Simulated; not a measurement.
# YCo2Ge2 (I4/mmm): electronic structure

Aim: bands, density of states, charges and moments of YCo2Ge2 (I4/mmm) at its relaxed cell.

Computed with an electronic-structure code (DFT LDA, scalar-relativistic, plane waves, PAW, unless a step's input says otherwise).

### 1 Starting point

The structure is tetragonal, space group I4/mmm (No. 139). The conventional cell has a = 3.864 Å, b = 3.864 Å, c = 9.927 Å, α = 90.00°, β = 90.00°, γ = 90.00°. Y (site symmetry 4/mmm) has 8 Ge at 3.01 Å and 8 Co at 3.15 Å as nearest neighbours. Around Co (site symmetry -4m2) lie 4 Ge at 2.28 Å. Ge (site symmetry 4mm) has 4 Co at 2.28 Å and 1 Ge at 2.54 Å as nearest neighbours.

Structure file:

```
CELL_PARAMETERS angstrom
-1.93185 1.93185 4.96372
1.93185 -1.93185 4.96372
1.93185 1.93185 -4.96372
ATOMIC_POSITIONS crystal
Y 0.00000 0.00000 0.00000
Co 0.75000 0.25000 0.50000
Co 0.25000 0.75000 0.50000
Ge 0.62791 0.62791 0.00000
Ge 0.37209 0.37209 0.00000
```

### 2 The electronic structure

Contents of input.yaml:

```yaml
crystal:
  lattice:
    - [-1.9318548904, 1.9318548904, 4.963721492]
    - [1.9318548904, -1.9318548904, 4.963721492]
    - [1.9318548904, 1.9318548904, -4.963721492]
  atoms:
    - { symbol: "Y", position: [0.0, 0.0, 0.0] }
    - { symbol: Co, position: [0.75, 0.25, 0.5] }
    - { symbol: Co, position: [0.25, 0.75, 0.5] }
    - { symbol: Ge, position: [0.6279102605, 0.6279102605, 0.0] }
    - { symbol: Ge, position: [0.3720897395, 0.3720897395, 0.0] }
basis:
  ecutwfc: 420
  ecutrho_ratio: 4
kpoints:
  mp_grid: { grid: [14, 14, 14] }
  band_path:
    path:
      - [[0.0, 0.0, 0.0], [0.0, 0.0, 0.5], [0.25, 0.25, 0.25], [0.0, 0.5, 0.0], [0.0, 0.0, 0.0], [0.5, 0.5, -0.5], [0.28786816, 0.71213184, -0.28786816]]
      - [[-0.28786816, 0.28786816, 0.28786816], [0.0, 0.0, 0.0]]
      - [[0.0, 0.0, 0.5], [-0.07573632, 0.07573632, 0.5]]
      - [[0.5, 0.5, -0.07573632], [0.5, 0.5, -0.5]]
    npoints: 14
hamiltonian:
  xc: lda
scf:
  occupations: { method: gaussian, width: 0.05 }
  n_extra_bands: 21
output:
  forces: true
  stress: true
  eigenvalues: true
  populations: true
  dos: { projected: true, de: 0.02, nscf_kmesh: { grid: [21, 21, 21] } }
  bader: true
```

Launch:

```sh
> dft run input.yaml --threads 2 --pin off --max-ram 5120MiB --backend cpu --events-out ev --progress --plain --runs-dir out
```

What does the calculation give? Wanted: pressure; gap; states at the Fermi level; Bader charges.

**Answer**, as computed:

| quantity | value |
| --- | --- |
| pressure | 0.00 GPa |
| gap | none (metal) |
| states at the Fermi level | about 3.6 (mean within 0.5 eV; 2.8 at the level itself) per eV per cell |
| Bader charges | Y +1.54; Co -0.36; Ge -0.41 e |

In words: There is no gap at this level of theory; the largest share of the states at the Fermi level is Co 3d (62 % of the projected weight). Y gives up the most charge, +1.54 e by Bader's partition. A measured lattice constant a of YCo2Ge2 is 3.97 Å (300 K; powder; “Thermodynamic and transport properties of single crystalline RCo2Ge2 (R = Y, La-Nd, Sm-Tm)”, 2013, arxiv:1311.3321); the calculated 3.864 Å misses it by -2.7 %. The calculation is for 0 K without zero-point motion. Against the measured lattice constant c of YCo2Ge2, 10.06 Å (300 K; powder; “Thermodynamic and transport properties of single crystalline RCo2Ge2 (R = Y, La-Nd, Sm-Tm)”, 2013, arxiv:1311.3321), the calculated 9.927 Å is off by -1.3 %. Spin polarisation wasn't allowed in this run.

**Sources of the measured values.**

From “Thermodynamic and transport properties of single crystalline RCo2Ge2 (R = Y, La-Nd, Sm-Tm)”, 2013, arxiv:1311.3321, for a powder of YCo2Ge2 at 300 K: lattice constant a 3.97 ± 0.008 Å; lattice constant c 10.06 ± 0.02 Å.

Cost: the LDA single point behind this (5 atoms in its input) took 1.9 min (wall time) on 2 threads of Intel Xeon at 2.7 GHz, with a peak memory of 1.8 GiB. The host was shared with other jobs. The program was a development build.
